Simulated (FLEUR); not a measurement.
# Cr3As (Fm-3m) in FLEUR: notebook, part 2 of 2

FLEUR MaX-R8.1 (later development tree). The steps go on from the part before.

## Step 3: Equation of state, r2SCAN, collinear spin, ferromagnetic start, 12.03 Å³/atom

Changes to inp.xml since step 2:

```diff
@@ -6,3 +6,3 @@
    <calculationSetup>
-      <cutoffs Kmax="4.47" Gmax="13.9" GmaxXC="13.9" numbands="0"/>
+      <cutoffs Kmax="4.62" Gmax="14.3" GmaxXC="14.3" numbands="0"/>
       <scfLoop itmax="80" minDistance="0.0001" maxIterBroyd="30" imix="Anderson" alpha="0.05" precondParam="0.0" spinf="2.0" sdNocoIR="T"/>
@@ -27,3 +27,3 @@
       <xi:include xmlns:xi="http://www.w3.org/2001/XInclude" href="sym.xml"> </xi:include>
-      <bulkLattice scale="1.0">
+      <bulkLattice scale="1.0000000000">
          <bravaisMatrix>
@@ -37,3 +37,3 @@
       <species name="Arsenic (As)" element="As" atomicNumber="33">
-         <mtSphere radius="2.19" gridPoints="725" logIncrement="0.017"/>
+         <mtSphere radius="2.12" gridPoints="725" logIncrement="0.017"/>
          <atomicCutoffs lmax="9" lnonsphr="9"/>
@@ -54,3 +54,3 @@
       <species name="Chromium (3.001" element="Cr" atomicNumber="24">
-         <mtSphere radius="2.19" gridPoints="725" logIncrement="0.017"/>
+         <mtSphere radius="2.12" gridPoints="725" logIncrement="0.017"/>
          <atomicCutoffs lmax="9" lnonsphr="9"/>
```

Potentials or basis: all-electron, FLAPW.

Started as:

```sh
$ inpgen -f crystal.txt -profile fastHighL
$ # inp.xml edited to the form shown
$ fleur_MPI
```

The program printed:

```text
Welcome to FLEUR        (www.flapw.de)
      MaX-Release 8.1          (www.max-centre.eu)
 func_ids         498         497         498         497
 MetaGGA potential functional detected - V_tau will be computed
 Auxiliary Potential for radial basis: exchange=         117  correlation=         130
The functional 'Re-regularized SCAN exchange by Furness et al' is an exchange functional, it belongs to the 'MGGA' family and is defined in the reference(s):
[1] J. W. Furness, A. D. Kaplan, J. Ning, J. P. Perdew, and J. Sun.,  J. Phys. Chem. Lett. 11, 8208-8215 (2020)
[2] J. W. Furness, A. D. Kaplan, J. Ning, J. P. Perdew, and J. Sun.,  J. Phys. Chem. Lett. 11, 9248-9248 (2020)
The functional 'Re-regularized SCAN correlation by Furness et al' is a correlation functional, it belongs to the 'MGGA' family and is defined in the reference(s):
[1] J. W. Furness, A. D. Kaplan, J. Ning, J. P. Perdew, and J. Sun.,  J. Phys. Chem. Lett. 11, 8208-8215 (2020)
[2] J. W. Furness, A. D. Kaplan, J. Ning, J. P. Perdew, and J. Sun.,  J. Phys. Chem. Lett. 11, 9248-9248 (2020)
 Using same functional for VXC and EXC

 ========== k-point set info ==========
 Selected k-point list: default-1
 k-point list type: mesh
 8 x 8 x 8
 Number of k points: 29

 ------------Calculation Setup---------------------------
 Number of MPI-tasks      :            1
 Number of PE/node        :            1
 Number of OMP-threads    :            1
 Most efficient MPI parallelization for:
           1          29
 Additional eigenvalue parallelization possible
 Number of basis functions:          728
 Approximate size of matrices (H+S) per k-point:         0.008 GB
 --------------------------------------------------------
The functional 'Hammer, Hansen, and Norskov' is an exchange functional, it belongs to the 'GGA' family and is defined in the reference(s):
[1] B. Hammer, L. B. Hansen, and J. K. Nørskov.,  Phys. Rev. B 59, 7413 (1999)
The functional 'Perdew, Burke & Ernzerhof' is a correlation functional, it belongs to the 'GGA' family and is defined in the reference(s):
[1] J. P. Perdew, K. Burke, and M. Ernzerhof.,  Phys. Rev. Lett. 77, 3865 (1996)
[2] J. P. Perdew, K. Burke, and M. Ernzerhof.,  Phys. Rev. Lett. 78, 1396 (1997)
 Using same functional for VXC and EXC
 Using auxiliary GGA potential for the first iteration of MetaGGA calculation.
 Reset of history
 Reset of history
 Iteration:     1   Distance:      39.18483020 me/bohr^3
The functional 'Hammer, Hansen, and Norskov' is an exchange functional, it belongs to the 'GGA' family and is defined in the reference(s):
[1] B. Hammer, L. B. Hansen, and J. K. Nørskov.,  Phys. Rev. B 59, 7413 (1999)
The functional 'Perdew, Burke & Ernzerhof' is a correlation functional, it belongs to the 'GGA' family and is defined in the reference(s):
[1] J. P. Perdew, K. Burke, and M. Ernzerhof.,  Phys. Rev. Lett. 77, 3865 (1996)
[2] J. P. Perdew, K. Burke, and M. Ernzerhof.,  Phys. Rev. Lett. 78, 1396 (1997)
 Using same functional for VXC and EXC
 Iteration:     2   Distance:      34.14879147 me/bohr^3
The functional 'Hammer, Hansen, and Norskov' is an exchange functional, it belongs to the 'GGA' family and is defined in the reference(s):
[1] B. Hammer, L. B. Hansen, and J. K. Nørskov.,  Phys. Rev. B 59, 7413 (1999)
The functional 'Perdew, Burke & Ernzerhof' is a correlation functional, it belongs to the 'GGA' family and is defined in the reference(s):
[1] J. P. Perdew, K. Burke, and M. Ernzerhof.,  Phys. Rev. Lett. 77, 3865 (1996)
[2] J. P. Perdew, K. Burke, and M. Ernzerhof.,  Phys. Rev. Lett. 78, 1396 (1997)
 Using same functional for VXC and EXC
 Iteration:     3   Distance:      30.85529305 me/bohr^3
The functional 'Hammer, Hansen, and Norskov' is an exchange functional, it belongs to the 'GGA' family and is defined in the reference(s):
[1] B. Hammer, L. B. Hansen, and J. K. Nørskov.,  Phys. Rev. B 59, 7413 (1999)
The functional 'Perdew, Burke & Ernzerhof' is a correlation functional, it belongs to the 'GGA' family and is defined in the reference(s):
[1] J. P. Perdew, K. Burke, and M. Ernzerhof.,  Phys. Rev. Lett. 77, 3865 (1996)
[2] J. P. Perdew, K. Burke, and M. Ernzerhof.,  Phys. Rev. Lett. 78, 1396 (1997)
 Using same functional for VXC and EXC
 Iteration:     4   Distance:      19.90084079 me/bohr^3
The functional 'Hammer, Hansen, and Norskov' is an exchange functional, it belongs to the 'GGA' family and is defined in the reference(s):
[1] B. Hammer, L. B. Hansen, and J. K. Nørskov.,  Phys. Rev. B 59, 7413 (1999)
The functional 'Perdew, Burke & Ernzerhof' is a correlation functional, it belongs to the 'GGA' family and is defined in the reference(s):
[1] J. P. Perdew, K. Burke, and M. Ernzerhof.,  Phys. Rev. Lett. 77, 3865 (1996)
[2] J. P. Perdew, K. Burke, and M. Ernzerhof.,  Phys. Rev. Lett. 78, 1396 (1997)
 Using same functional for VXC and EXC
 Iteration:     5   Distance:      16.06893952 me/bohr^3
The functional 'Hammer, Hansen, and Norskov' is an exchange functional, it belongs to the 'GGA' family and is defined in the reference(s):
[... 270 lines left out ...]
 Using same functional for VXC and EXC
 Iteration:    44   Distance:       0.00035947 me/bohr^3
The functional 'Hammer, Hansen, and Norskov' is an exchange functional, it belongs to the 'GGA' family and is defined in the reference(s):
[1] B. Hammer, L. B. Hansen, and J. K. Nørskov.,  Phys. Rev. B 59, 7413 (1999)
The functional 'Perdew, Burke & Ernzerhof' is a correlation functional, it belongs to the 'GGA' family and is defined in the reference(s):
[1] J. P. Perdew, K. Burke, and M. Ernzerhof.,  Phys. Rev. Lett. 77, 3865 (1996)
[2] J. P. Perdew, K. Burke, and M. Ernzerhof.,  Phys. Rev. Lett. 78, 1396 (1997)
 Using same functional for VXC and EXC
 Iteration:    45   Distance:       0.00019258 me/bohr^3
The functional 'Hammer, Hansen, and Norskov' is an exchange functional, it belongs to the 'GGA' family and is defined in the reference(s):
[1] B. Hammer, L. B. Hansen, and J. K. Nørskov.,  Phys. Rev. B 59, 7413 (1999)
The functional 'Perdew, Burke & Ernzerhof' is a correlation functional, it belongs to the 'GGA' family and is defined in the reference(s):
[1] J. P. Perdew, K. Burke, and M. Ernzerhof.,  Phys. Rev. Lett. 77, 3865 (1996)
[2] J. P. Perdew, K. Burke, and M. Ernzerhof.,  Phys. Rev. Lett. 78, 1396 (1997)
 Using same functional for VXC and EXC
 Iteration:    46   Distance:       0.00014927 me/bohr^3
The functional 'Hammer, Hansen, and Norskov' is an exchange functional, it belongs to the 'GGA' family and is defined in the reference(s):
[1] B. Hammer, L. B. Hansen, and J. K. Nørskov.,  Phys. Rev. B 59, 7413 (1999)
The functional 'Perdew, Burke & Ernzerhof' is a correlation functional, it belongs to the 'GGA' family and is defined in the reference(s):
[1] J. P. Perdew, K. Burke, and M. Ernzerhof.,  Phys. Rev. Lett. 77, 3865 (1996)
[2] J. P. Perdew, K. Burke, and M. Ernzerhof.,  Phys. Rev. Lett. 78, 1396 (1997)
 Using same functional for VXC and EXC
 Iteration:    47   Distance:       0.00007423 me/bohr^3

 ********************************************************************
 Run finished successfully
 Stop message:
   all done
 ********************************************************************
```

It took 10 min on 1 thread of Arm Neoverse V2, shared host; peak memory 0.15 GiB.

What came out:

* Free energy: -147331.8281 eV
* Band gap on the k mesh: none (metal or under the smearing width)
* Net moment: 3.12 μB per cell
* Site moments: As -0.03; Cr +0.09, +1.39 μB
* Valence electrons inside the program's atomic spheres: As 18.81; Cr 12.25, 12.27 (radii As 2.12, Cr 2.12 bohr)

Caveat: the meta-GGA is that of a development version, with a GGA for the radial functions and cores and without core tails; only a ferromagnetic start was run, and an antiferromagnetic order may lie lower in energy.

## Step 4: Equation of state, r2SCAN, collinear spin, ferromagnetic start, 12.52 Å³/atom (volume scaled by 1.04)

Changes to inp.xml since step 3:

```diff
@@ -27,3 +27,3 @@
       <xi:include xmlns:xi="http://www.w3.org/2001/XInclude" href="sym.xml"> </xi:include>
-      <bulkLattice scale="1.0000000000">
+      <bulkLattice scale="1.0131594038">
          <bravaisMatrix>
```

Started as:

```sh
$ inpgen -f crystal.txt -profile fastHighL
$ # inp.xml edited to the form shown
$ fleur_MPI
```

Wall time 8.8 min (1 thread of Arm Neoverse V2, shared host); peak memory 0.15 GiB.

The run converged. Its results:

* Free energy: -147331.8134 eV
* Band gap on the k mesh: none (metal or under the smearing width)
* Net moment: 3.45 μB per cell
* Site moments: As -0.04; Cr +0.15, +1.51 μB
* Valence electrons inside the program's atomic spheres: As 18.77; Cr 12.22 (radii As 2.12, Cr 2.12 bohr)

Caveat: the meta-GGA is that of a development version, with a GGA for the radial functions and cores and without core tails; only a ferromagnetic start was run, and an antiferromagnetic order may lie lower in energy.

## Step 5: Equation of state, r2SCAN, collinear spin, ferromagnetic start, 12.76 Å³/atom (volume scaled by 1.06)

Changes to inp.xml since step 4:

```diff
@@ -27,3 +27,3 @@
       <xi:include xmlns:xi="http://www.w3.org/2001/XInclude" href="sym.xml"> </xi:include>
-      <bulkLattice scale="1.0131594038">
+      <bulkLattice scale="1.0196128224">
          <bravaisMatrix>
```

Started as:

```sh
$ inpgen -f crystal.txt -profile fastHighL
$ # inp.xml edited to the form shown
$ fleur_MPI
```

Wall time 9.4 min (1 thread of Arm Neoverse V2, shared host); peak memory 0.15 GiB.

It converged, with:

* Free energy: -147331.7800 eV
* Band gap on the k mesh: none (metal or under the smearing width)
* Net moment: 3.60 μB per cell
* Site moments: As -0.04; Cr +0.17, +1.58 μB
* Valence electrons inside the program's atomic spheres: As 18.75; Cr 12.20, 12.19 (radii As 2.12, Cr 2.12 bohr)

Caveat: the meta-GGA is that of a development version, with a GGA for the radial functions and cores and without core tails; only a ferromagnetic start was run, and an antiferromagnetic order may lie lower in energy.
